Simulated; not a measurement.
# CoSi2: substituted relatives, part 2 of 2

What happens to the structure of CoSi2 under Co → Ni; Co → Fe? Each swap replaces an element on all its sites; cell and atoms are relaxed again.

DFT PBEsol, scalar-relativistic, plane waves, PAW.

### Step 7. Probe: one point at the start (FeSi2)

Input file input.yaml:

```yaml
crystal:
  lattice:
    - [0.0, 2.6863533473, 2.6863533473]
    - [2.6863533473, 0.0, 2.6863533473]
    - [2.6863533473, 2.6863533473, 0.0]
  atoms:
    - { symbol: Fe, position: [0.0, 0.0, 0.0], spin: 4.0 }
    - { symbol: Si, position: [0.25, 0.25, 0.25] }
    - { symbol: Si, position: [0.75, 0.75, 0.75] }
basis:
  ecutwfc: 420
kpoints:
  mp_grid: { grid: [6, 6, 6] }
hamiltonian:
  xc: pbesol
scf:
  occupations: { method: gaussian, width: 0.1 }
  lower_state_search: "off"
output:
  forces: true
  stress: true
  eigenvalues: true
  populations: true
magnetization:
  spin_polarized: true
```

Launch:

```console
$ dft run input.yaml --threads 1 --pin off --max-ram 2560MiB --backend cpu --events-out ev --progress --plain --runs-dir out
```

The log of the run, shortened:

```text
[...]
SCF converged after 14 iterations
Magnetization: 0.2503 μB (12.1252 up, 11.8748 down)
Absolute magnetization: 0.2648 μB (∫|ρ↑−ρ↓|, with the PAW one-centre terms)
Spin contamination: 0.0017 ħ² per cell (⟨S²⟩ above its minimum at these occupations)
Per-site moments (μB) at R_I (Å): [(0.22124356663002256, 0.9596607249500535), (0.002052959246364796, 0.9596607249500538), (0.002052959246364954, 0.9596607249500535)]
Free energy (F): -5692.996641 eV
[...]
E sigma→0 (E₀):  -5692.992768 eV
Entropy (-TS):   -0.007745 eV (-2.582 meV/atom)
Fermi energy:    12.773355 eV
[...]
--- Forces (eV/Å), atoms counted from 1 ---
  atom   1  Fe    -0.00000000     0.00000000     0.00000000
  atom   2  Si    -0.00000000    -0.00000000     0.00000000
  atom   3  Si     0.00000000     0.00000000     0.00000000
[...]
--- Stress (GPa, compression-positive) ---
       -3.516339       0.000000       0.000000
       -0.000000      -3.516339      -0.000000
        0.000000      -0.000000      -3.516339
  P = ⅓ Tr σ = -3.5163 GPa (-35.163 kbar)
--- Band table (eV; the first three rows and the last of 32) ---
  k-point 0 ↑: bands = ["-73.3434", "-39.5984", "-39.5984", "-39.5984", "-0.1386", "8.9165", "8.9165", "8.9165", "11.3330", "11.3330", "13.4932", "16.5123", "16.5123", "16.5123", "16.9018", "16.9018", "16.9018", "18.4448"]
[...]
--- Löwdin populations: 3 sites ---
  site symbol       q [e]    m [muB]
     0     Fe     15.9421     0.2274
     1     Si      3.8748     0.0087
     2     Si      3.8748     0.0087
  spilling = 0.012843 (of n_electrons = 24.000000)
```

Run time: 2.4 s. Hardware: 1 thread of Intel Xeon Platinum 8488C (Sapphire Rapids), shared host; peak memory 0.33 GiB.

Per atom:

| atom | moment in the atom's sphere (μB) | Löwdin electrons |
| --- | --- | --- |
| Fe1 | 0.22 | 15.94 |
| Si2 | 0.00 | 3.87 |
| Si3 | 0.00 | 3.87 |

The Löwdin counts miss 0.31 of the 24 electrons, which the atomic orbitals do not span, so they are no charges.

Read-out: pressure -3.5 GPa, largest force 0.00 eV/Å, gap on this mesh none (metal). The gap decides the next run's mesh: 14×14×14 points.

### Step 8. Relaxing cell and atoms (FeSi2)

Input file input.yaml:

```yaml
crystal:
  lattice:
    - [0.0, 2.6863533473, 2.6863533473]
    - [2.6863533473, 0.0, 2.6863533473]
    - [2.6863533473, 2.6863533473, 0.0]
  atoms:
    - { symbol: Fe, position: [0.0, 0.0, 0.0], spin: 0.24 }
    - { symbol: Si, position: [0.25, 0.25, 0.25] }
    - { symbol: Si, position: [0.75, 0.75, 0.75] }
basis:
  ecutwfc: 420
kpoints:
  mp_grid: { grid: [14, 14, 14] }
hamiltonian:
  xc: pbesol
scf:
  occupations: { method: gaussian, width: 0.1 }
output:
  forces: true
  stress: true
  eigenvalues: true
  populations: true
magnetization:
  spin_polarized: true
relax:
  adjacent_minimum: "off"
  f_tol: 0.01
  max_steps: 60
  cell: { stress_tol: 0.1 }
```

Launch:

```console
$ dft run input.yaml --threads 1 --pin off --max-ram 2560MiB --backend cpu --events-out ev --progress --plain --runs-dir out
```

The log of the run:

```text
Warning: RAYON_NUM_THREADS=1 ignored (pool sized by the plan → 1); use --threads N
[... 2 set-up lines as earlier in the session ...]
Pseudopotential: Fe, paw, valence charge 16, recommended cutoff 420 eV (normal), Fe.paw
[... 4 set-up lines as earlier in the session ...]
Crystal: 3 atoms, lattice volume = 38.772 Å³
Basis set: ecut = 420 eV, 749 PW (Γ), exchange–correlation on 54×54×54 points (8 copies of the dense FFT grid, shifted against one another)
Bands: 17, of which v1, the nominal top of the filled ones, is band 12 counted from 1 (11 counted from 0)
[... 2 set-up lines as earlier in the session ...]
Magnetic group: BNS 225.116 (UNI 1618), of the structure as read, at distance tolerance 3.4e-5 Å
k-points: 104 of 2744
Non-local potential: Fe, projectors of the file, l = 0: 3, l = 1: 2, l = 2: 3, l = 3: 1
[... 2 set-up lines as earlier in the session ...]
PAW frozen core: Fe, regenerated for the run's functional, and the local potential with it (the file was generated under x = pbe(κ = 0.804, μ = 0.2195149727645171), c = pbe(β = 0.06672455060314922))
[... 1 set-up line as earlier in the session ...]
PAW one-centre angular grid: Fe, 590 points (default); XC on 64 Gauss nodes
[... 1 set-up line as earlier in the session ...]
Initial density: superposition of atomic densities (chi_scale 0.1, normalization cell)
Starting moments: Σ|m| = 0.24 μB on 1 of 3 sites
[... 2 set-up lines as earlier in the session ...]
SCF iter   1: F=—  HF=-5691.700675 eV  |F-HF|=—  |Δ(HF+E_count)|=         —  Δρ=4.16e-2 (↑4.08e-2 ↓4.16e-2)  dr2=1.60e0  dr2_m=2.36e-3  M=0.253 μB ∫|m|=0.269 μB  β_m=0.30  ethr=3.10e-3  ⟨swp⟩=5.2  Hψ=17814  notcnv=0
Mixer restart at iter 1: flushing history
preconditioner: auto → Kerker (q_TF=auto, 2.519 Å⁻¹)  [metal: Δε(μ)=0.004 eV  Ē_g=8.055 eV  σ=0.100 eV  W_gap=0.02  n_scr=14 (ndim 8)  ℏωp=23.9 eV  f_vac=0.000  D(μ)=3.03/eV (n_scr^D=26)]
spin=Collinear: Kerker preconditioning applied to the charge; magnetization (m = ρ↑ − ρ↓) channel mixes plain (no charge-response kernel on spin).
SCF iter   2: F=—  HF=-5691.196238 eV  |F-HF|=—  |Δ(HF+E_count)|=   5.04e-1  Δρ=1.93e-2 (↑1.93e-2 ↓1.85e-2)  dr2=8.02e-1  dr2_m=1.35e-3  M=0.255 μB ∫|m|=0.272 μB  β_m=0.34  ethr=3.10e-3  ⟨swp⟩=2.3  Hψ=7311  notcnv=0  defer=102
SCF iter   3: F=—  HF=-5691.928913 eV  |F-HF|=—  |Δ(HF+E_count)|=   7.33e-1  Δρ=1.73e-2 (↑1.73e-2 ↓1.65e-2)  dr2=7.57e-1  dr2_m=5.36e-4  M=0.257 μB ∫|m|=0.271 μB  β_m=0.37  ethr=3.10e-3  ⟨swp⟩=2.0  Hψ=4427  notcnv=0  defer=102
SCF iter   4: F=—  HF=-5692.861024 eV  |F-HF|=—  |Δ(HF+E_count)|=   9.32e-1  Δρ=9.57e-3 (↑9.57e-3 ↓9.46e-3)  dr2=2.37e-1  dr2_m=9.89e-5  M=0.256 μB ∫|m|=0.266 μB  β_m=0.62  ethr=3.10e-3  ⟨swp⟩=2.5  Hψ=6771  notcnv=0  defer=108
SCF iter   5: F=—  HF=-5692.832819 eV  |F-HF|=—  |Δ(HF+E_count)|=         —  Δρ=1.42e-2 (↑1.42e-2 ↓6.91e-3)  dr2=1.39e-1  dr2_m=5.39e-3  M=0.187 μB ∫|m|=0.195 μB  β_m=0.62  ethr=9.88e-4  ⟨swp⟩=3.2  Hψ=7204  notcnv=0  defer=128
Mixer restart at iter 5: flushing history
SCF iter   6: F=—  HF=-5692.961132 eV  |F-HF|=—  |Δ(HF+E_count)|=   1.28e-1  Δρ=5.82e-3 (↑3.12e-3 ↓5.82e-3)  dr2=1.16e-2  dr2_m=1.24e-3  M=0.179 μB ∫|m|=0.185 μB  β_m=0.57  ethr=5.79e-4  ⟨swp⟩=2.8  Hψ=8030  notcnv=0  defer=135
SCF iter   7: F=—  HF=-5692.946314 eV  |F-HF|=—  |Δ(HF+E_count)|=   1.48e-2  Δρ=6.61e-3 (↑6.61e-3 ↓2.88e-3)  dr2=3.75e-2  dr2_m=1.41e-3  M=0.164 μB ∫|m|=0.169 μB  β_m=0.57  ethr=4.84e-5  ⟨swp⟩=2.0  Hψ=7166  notcnv=0  defer=135
SCF iter   8: F=—  HF=-5692.946922 eV  |F-HF|=—  |Δ(HF+E_count)|=   6.08e-4  Δρ=3.03e-3 (↑2.16e-3 ↓3.03e-3)  dr2=5.07e-3  dr2_m=9.28e-5  M=0.134 μB ∫|m|=0.138 μB  β_m=0.79  ethr=4.84e-5  ⟨swp⟩=2.3  Hψ=6975  notcnv=0  defer=135
SCF iter   9: F=—  HF=-5692.954767 eV  |F-HF|=—  |Δ(HF+E_count)|=   7.84e-3  Δρ=1.97e-3 (↑8.09e-4 ↓1.97e-3)  dr2=1.90e-3  dr2_m=1.45e-4  M=0.127 μB ∫|m|=0.131 μB  β_m=0.89  ethr=2.11e-5  ⟨swp⟩=2.1  Hψ=6780  notcnv=0  defer=131
SCF iter  10: F=—  HF=-5692.955277 eV  |F-HF|=—  |Δ(HF+E_count)|=   5.10e-4  Δρ=1.18e-3 (↑2.45e-4 ↓1.18e-3)  dr2=4.19e-4  dr2_m=1.65e-4  M=0.102 μB ∫|m|=0.105 μB  β_m=0.60  ethr=7.92e-6  ⟨swp⟩=2.2  Hψ=4434  notcnv=0  defer=131
SCF iter  11: F=-5692.955017 eV  HF=-5692.955343 eV  |F-HF|=3.26e-4  |Δ(HF+E_count)|=   6.62e-5  Δρ=8.43e-4 (↑4.36e-4 ↓8.43e-4)  dr2=6.08e-4  dr2_m=1.65e-5  M=0.062 μB ∫|m|=0.064 μB  β_m=0.87  ethr=1.75e-6  ⟨swp⟩=2.2  Hψ=4374  notcnv=0  defer=131
SCF iter  12: F=-5692.955378 eV  HF=-5692.955387 eV  |F-HF|=9.21e-6  |Δ(HF+E_count)|=   4.43e-5  Δρ=2.84e-4 (↑2.84e-4 ↓7.47e-5)  dr2=4.85e-5  dr2_m=5.07e-6  M=0.034 μB ∫|m|=0.035 μB  β_m=0.94  ethr=1.75e-6  ⟨swp⟩=2.2  Hψ=5191  notcnv=0  defer=131
SCF iter  13: F=-5692.955400 eV  HF=-5692.955412 eV  |F-HF|=1.25e-5  |Δ(HF+E_count)|=   2.49e-5  Δρ=2.06e-4 (↑2.06e-4 ↓3.85e-5)  dr2=2.09e-5  dr2_m=3.02e-6  M=0.025 μB ∫|m|=0.026 μB  β_m=0.97  ethr=2.02e-7  ⟨swp⟩=1.6  Hψ=4287  notcnv=0  defer=131
SCF iter  14: F=-5692.955416 eV  HF=-5692.955416 eV  |F-HF|=1.94e-7  |Δ(HF+E_count)|=   4.01e-6  Δρ=7.39e-5 (↑7.39e-5 ↓7.37e-5)  dr2=4.52e-8  dr2_m=1.92e-6  M=0.015 μB ∫|m|=0.015 μB  β_m=0.98  ethr=8.70e-8  ⟨swp⟩=1.5  Hψ=4392  notcnv=0  defer=131
SCF iter  15: F=-5692.955417 eV  HF=-5692.955417 eV  |F-HF|=5.43e-8  |Δ(HF+E_count)|=   1.09e-6  Δρ=1.39e-5 (↑1.39e-5 ↓2.97e-6)  dr2=6.17e-8  dr2_m=1.59e-8  M=-0.001 μB ∫|m|=0.001 μB  β_m=0.98  ethr=1.88e-10  ⟨swp⟩=4.7  Hψ=10043  notcnv=0  defer=131
SCF iter  16: F=-5692.955417 eV  HF=-5692.955417 eV  |F-HF|=1.29e-8  |Δ(HF+E_count)|=   6.00e-9  Δρ=3.47e-6 (↑2.86e-6 ↓3.47e-6)  dr2=1.45e-8  dr2_m=5.31e-11  M=0.000 μB ∫|m|=0.000 μB  β_m=0.93  ethr=1.88e-10  ⟨swp⟩=2.3  Hψ=5738  notcnv=0  defer=131
SCF iter  17: F=-5692.955417 eV  HF=-5692.955417 eV  |F-HF|=2.78e-10  |Δ(HF+E_count)|=   2.15e-9  Δρ=9.29e-7 (↑9.29e-7 ↓2.97e-7)  dr2=4.69e-10  dr2_m=7.57e-11  M=-0.000 μB ∫|m|=0.000 μB  β_m=0.97  ethr=6.03e-11  ⟨swp⟩=3.9  Hψ=12059  notcnv=0
SCF iter  18: F=-5692.955417 eV  HF=-5692.955417 eV  |F-HF|=2.51e-10  |Δ(HF+E_count)|=  5.11e-10  Δρ=7.69e-7 (↑1.47e-7 ↓7.69e-7)  dr2=3.06e-10  dr2_m=3.95e-11  M=-0.000 μB ∫|m|=0.000 μB  β_m=0.98  ethr=1.95e-12  ⟨swp⟩=3.0  Hψ=8092  notcnv=0
SCF iter  19: F=-5692.955417 eV  HF=-5692.955417 eV  |F-HF|=1.36e-11  |Δ(HF+E_count)|=  9.09e-13  Δρ=1.75e-7 (↑3.69e-8 ↓1.75e-7)  dr2=1.59e-11  dr2_m=2.04e-12  M=-0.000 μB ∫|m|=0.000 μB  ethr=1.28e-12  ⟨swp⟩=1.0  Hψ=8795  notcnv=0
at 1 of the mixer's solves, the last at iteration 10, it left a direction of its history that read negative out of its fit and stepped the other way along it
WARN: the starting moments were not kept: the SCF closed with an absolute magnetisation of 5.2e-5 μB, where they sum to 0.24 μB in size (1 site). That is at most 0.1 of that sum. Measured as dr2_m measures the in/out step, that magnetisation stands 3.0e-9 eV from none, at or under the dr2_threshold of 1.0e-7 eV: it is no larger than a step whose dr2_m would equal this threshold. The system may hold no moment; this SCF shows only that its start led to no more than that. To try another start: raise the starting moments (crystal.atoms[].spin, magnetization.per_species, magnetization.initial_magnetization, or on a non-collinear deck that types none of these the spinor_matrix: blocks that start its atoms; where the total moment is fixed, keep their sum and leave initial_magnetization as it is; typed ones take the place of any that the run laid by itself, positive ones on a crystal's lanthanoids without a Hubbard term where scf.initial_density.shell_occupations: [] is typed) or, if the notice of its spin-set hold's release reads "site moments contracting" or "site moments show no strong build", lengthen the hold (scf.mixing.spin_hold: { on: { confirm: 4 } }). Each may lead to a state that holds a moment. A second SCF, from the converged charge density, with the starting moments and any scf.initial_density.shell_occupations laid on it anew, would have followed, and was not run: the deck does not ask for one (magnetization.retry_lost_moments is false, the default). To let it run, set magnetization.retry_lost_moments: true and run the deck again, where that key's refused combinations let it; where memory then withholds it, that run's warning says so.
SCF 1 converged in 19 iterations: F = -5692.955417 eV  dr2 = 1.59e-11
relax step   1: F+E_penalty+E_count = -5692.95541714 eV  Δ(F+E_penalty+E_count) = +0.000e0 eV  max|allowed force component| = 3.084e-17 eV/Å  Δτ_max = 0.0000 Å  P = -3.438 GPa  Ω = 38.772 Å³  (19 SCF iters, dr2 threshold 1.00e-7 eV, accepted)
[... 20 lines left out ...]
relax step   2: F+E_penalty+E_count = -5692.96225613 eV  Δ(F+E_penalty+E_count) = -6.839e-3 eV  max|allowed force component| = 1.604e-16 eV/Å  Δτ_max = 0.0000 Å  P = -1.403 GPa  Ω = 38.333 Å³  energy of the carried Pulay correction = +1.760e-4 eV  (11 SCF iters, dr2 threshold 3.00e-7 eV, accepted)
[... 16 lines left out ...]
relax step   3: F+E_penalty+E_count = -5692.96364234 eV  Δ(F+E_penalty+E_count) = -1.386e-3 eV  max|allowed force component| = 2.159e-16 eV/Å  Δτ_max = 0.0000 Å  P = +0.046 GPa  Ω = 38.036 Å³  energy of the carried Pulay correction = +2.961e-4 eV  (10 SCF iters, dr2 threshold 3.00e-7 eV, accepted)
[... 15 lines left out ...]
relax step   4: F+E_penalty+E_count = -5692.96337769 eV  Δ(F+E_penalty+E_count) = +2.646e-4 eV  max|allowed force component| = 2.066e-16 eV/Å  Δτ_max = 0.0000 Å  P = +0.034 GPa  Ω = 38.036 Å³  stress off target by 3.38e-2 GPa  SCF on the basis re-selected at this cell (its energy is not comparable with the rows above)  (10 SCF iters)
basis re-selected at this cell: Δ(F+E_penalty+E_count) = +2.646e-4 eV, ΔP = -0.012 GPa vs the last step (what re-selecting the basis moved, of the pressure what is left beyond the Pulay correction that the steps carried, after the strain that the cell walked since its last selection, with what the two solves' SCF thresholds leave and, on support functions, any second-order correction that the steps lacked; it is no measure of the basis error at this ecutwfc). This SCF's stress stands 3.38e-2 GPa from its target on what of the cell is left free (relax.cell.stress_tol is 1.00e-1 GPa) and its largest allowed force component is 2.07e-16 eV/Å (relax.f_tol is 1.00e-2 eV/Å): within both
SCF converged after 10 iterations
Magnetization: 0.0000 μB (12.0000 up, 12.0000 down)
Absolute magnetization: 0.0000 μB (∫|ρ↑−ρ↓|, with the PAW one-centre terms)
Spin contamination: 0.0000 ħ² per cell (⟨S²⟩ above its minimum at these occupations)
Per-site moments (μB) at R_I (Å): [(2.605320107466964e-5, 0.9535497669307621), (6.034078090597056e-7, 0.9535497669307629), (6.034078090315797e-7, 0.9535497669307621)]
Free energy (F): -5692.963378 eV
Harris-Foulkes:  -5692.963378 eV  (|F-HF|=7.28e-11)
Internal energy: -5692.948132 eV  (E = F + TS)
E sigma→0 (E₀):  -5692.955755 eV
Entropy (-TS):   -0.015246 eV (-5.082 meV/atom)
Fermi energy:    13.077936 eV
--- Per-component energies (eV) ---
  E_band       = -234.157241
  E_kinetic    = 449.884751
  E_local      = -3082.431597  (includes V_loc(G=0)·N_el)
  E_nonlocal   = 263.534140
  E_hartree    = 1344.650310
  E_xc         = -232.574490
  E_vxc        = -253.262428  (∫ρ·V_xc dr)
  E_paw        = -2331.523120  (= ΣΔE_a)
  E_vpaw       = -301.184294  (= ΣTr[D̂ρ^β])
  E_aug_tail   = 0.000917  (compensation charges beyond the density's cutoff)
  E_ewald      = -2104.731367
  E_core_change = 0.242323  (= ΣΔE_core)
  E_smearing   = -0.015246  (= −TS)
  E_closure    = -0.000000  (closes the sum)
  Σ components = -5692.963378   (vs F -5692.963378, Δ=0.00e0)
--- Forces (eV/Å), atoms counted from 1 ---
  atom   1  Fe     0.00000000    -0.00000000     0.00000000
  atom   2  Si     0.00000000     0.00000000     0.00000000
  atom   3  Si    -0.00000000    -0.00000000    -0.00000000
  max |Σ_I F_I| component: 5.55e-17 eV/Å
--- Stress (GPa, compression-positive) ---
        0.033784      -0.000000       0.000000
        0.000000       0.033784      -0.000000
        0.000000      -0.000000       0.033784
  P = ⅓ Tr σ = 0.0338 GPa (0.338 kbar)
--- Band table (eV; the first three rows and the last of 208) ---
  k-point 0 ↑: bands = ["-72.9015", "-39.1644", "-39.1644", "-39.1644", "0.0381", "9.1927", "9.1927", "9.1927", "11.7209", "11.7209", "13.9915", "16.8612", "16.8612", "16.8612", "17.3609", "17.3609", "17.3609"]
  k-point 1 ↑: bands = ["-72.9015", "-39.1647", "-39.1645", "-39.1645", "0.1169", "8.9768", "9.2232", "9.2232", "11.6875", "11.6875", "14.1570", "15.7703", "16.4259", "16.4259", "17.8337", "17.8337", "18.4180"]
  k-point 2 ↑: bands = ["-72.9015", "-39.1655", "-39.1646", "-39.1646", "0.3523", "8.4055", "9.3091", "9.3091", "11.6070", "11.6070", "14.1780", "14.9840", "15.8028", "15.8028", "18.0730", "18.0730", "18.3437"]
  k-point 103 ↓: bands = ["-72.9013", "-39.1685", "-39.1677", "-39.1664", "4.8444", "5.3389", "6.8868", "7.5484", "10.9906", "11.3792", "11.7314", "12.2903", "13.0998", "16.8183", "17.8586", "18.7791", "20.7109"]
--- Relaxed structure (3 steps of the walk, 3 accepted, 1 SCFs on fresh bases) ---
  F+E_penalty+E_count = -5692.96337769 eV   max|allowed force component| = 2.066e-16 eV/Å   (the final SCF, on the basis selected at the relaxed cell)
  cell:  # Å, volume = 38.0361 Å³
    - [3.3438378965877305e-35, 2.6692471012033008, 2.6692471012033008]
    - [2.6692471012033008, -1.4967655346630797e-34, 2.6692471012033008]
    - [2.6692471012033008, 2.6692471012033008, 8.439209929483321e-35]
  atoms:
    - { symbol: Fe, position: [-2.3524297860414313e-35, 1.2757886405780243e-34, 2.676044465602685e-35] }
    - { symbol: Si, position: [0.25, 0.25, 0.25] }
    - { symbol: Si, position: [0.7500000000000002, 0.7500000000000002, 0.7500000000000002] }
--- Löwdin populations: 3 sites ---
  site symbol       q [e]    m [muB]
     0     Fe     15.9573     0.0000
     1     Si      3.8649     0.0000
     2     Si      3.8649     0.0000
  spilling = 0.013035 (of n_electrons = 24.000000)
```

Wall time 54 s (1 thread of Intel Xeon Platinum 8488C (Sapphire Rapids), shared host); peak memory 0.47 GiB.

The steps of the relaxation:

```csv
step,energy from step 1 (eV/cell),largest force component (eV/Å),pressure (GPa),volume (Å³)
1,0.0000,0.0000,-3.44,38.77
2,-0.0068,0.0000,-1.40,38.33
3,-0.0082,0.0000,0.05,38.04
4,-0.0080,0.0000,0.03,38.04
```

Step 1 is the start. Step 4 repeats the geometry before it on a plane-wave basis chosen anew for that cell, so its energy need not be comparable with the rows above.

Lengths and angles in the start's conventional setting:

|  | before | after | change |
| --- | --- | --- | --- |
| a (Å) | 5.373 | 5.338 | -0.6 % |
| b (Å) | 5.373 | 5.338 | -0.6 % |
| c (Å) | 5.373 | 5.338 | -0.6 % |
| volume (Å³/atom) | 12.92 | 12.68 | -1.9 % |
| shortest distance (Å) | 2.326 | 2.312 | -0.6 % |
| space group (0.01 Å) | Fm-3m | Fm-3m | same |

The run keeps the 48 symmetry operations of the start, so it could not have lowered the symmetry.

Per atom:

| atom | Löwdin electrons |
| --- | --- |
| Fe1 | 15.96 |
| Si2 | 3.87 |
| Si3 | 3.87 |

The Löwdin counts miss 0.31 of the 24 electrons, which the atomic orbitals do not span, so they are no charges.

### Step 9. The crystals compared

Lengths are those of the vectors of the cell that was run:

| swap | formula | volume (Å³/atom) | a (Å) | b (Å) | c (Å) | gap (eV) | space group | ΔH_f (eV/atom) |
| --- | --- | --- | --- | --- | --- | --- | --- | --- |
| none | CoSi2 | 12.49 | 3.757 | 3.757 | 3.757 | metal | Fm-3m (225) | -0.582 |
| Co → Ni | Si2Ni | 13.06 | 3.813 | 3.813 | 3.813 | metal | Fm-3m (225) | -0.453 |
| Co → Fe | FeSi2 | 12.68 | 3.775 | 3.775 | 3.775 | metal | Fm-3m (225) | -0.375 |

Lengths are those of the computed cell. Formation energies count from the elements' standard states in the same functional (gases as molecules), at zero temperature and without zero-point motion.

### Step 10. Outcome

This closing draws on all 2 parts.

| quantity | value |
| --- | --- |
| Co → Ni (Si2Ni) | 13.06 Å³/atom, gap none (metal), ΔH_f -0.45 eV/atom |
| Co → Fe (FeSi2) | 12.68 Å³/atom, gap none (metal), ΔH_f -0.37 eV/atom |

Per atom and against the relaxed parent, Si2Ni is the largest of the new crystals (+4.6 %) and FeSi2 the smallest (+1.5 %). All of them are metals at this level. CoSi2 has the lowest formation energy in this structure (-0.58 eV/atom). A negative value alone does not show stability: other structures and competing compounds were not computed. Starting moments were lost in some runs. 
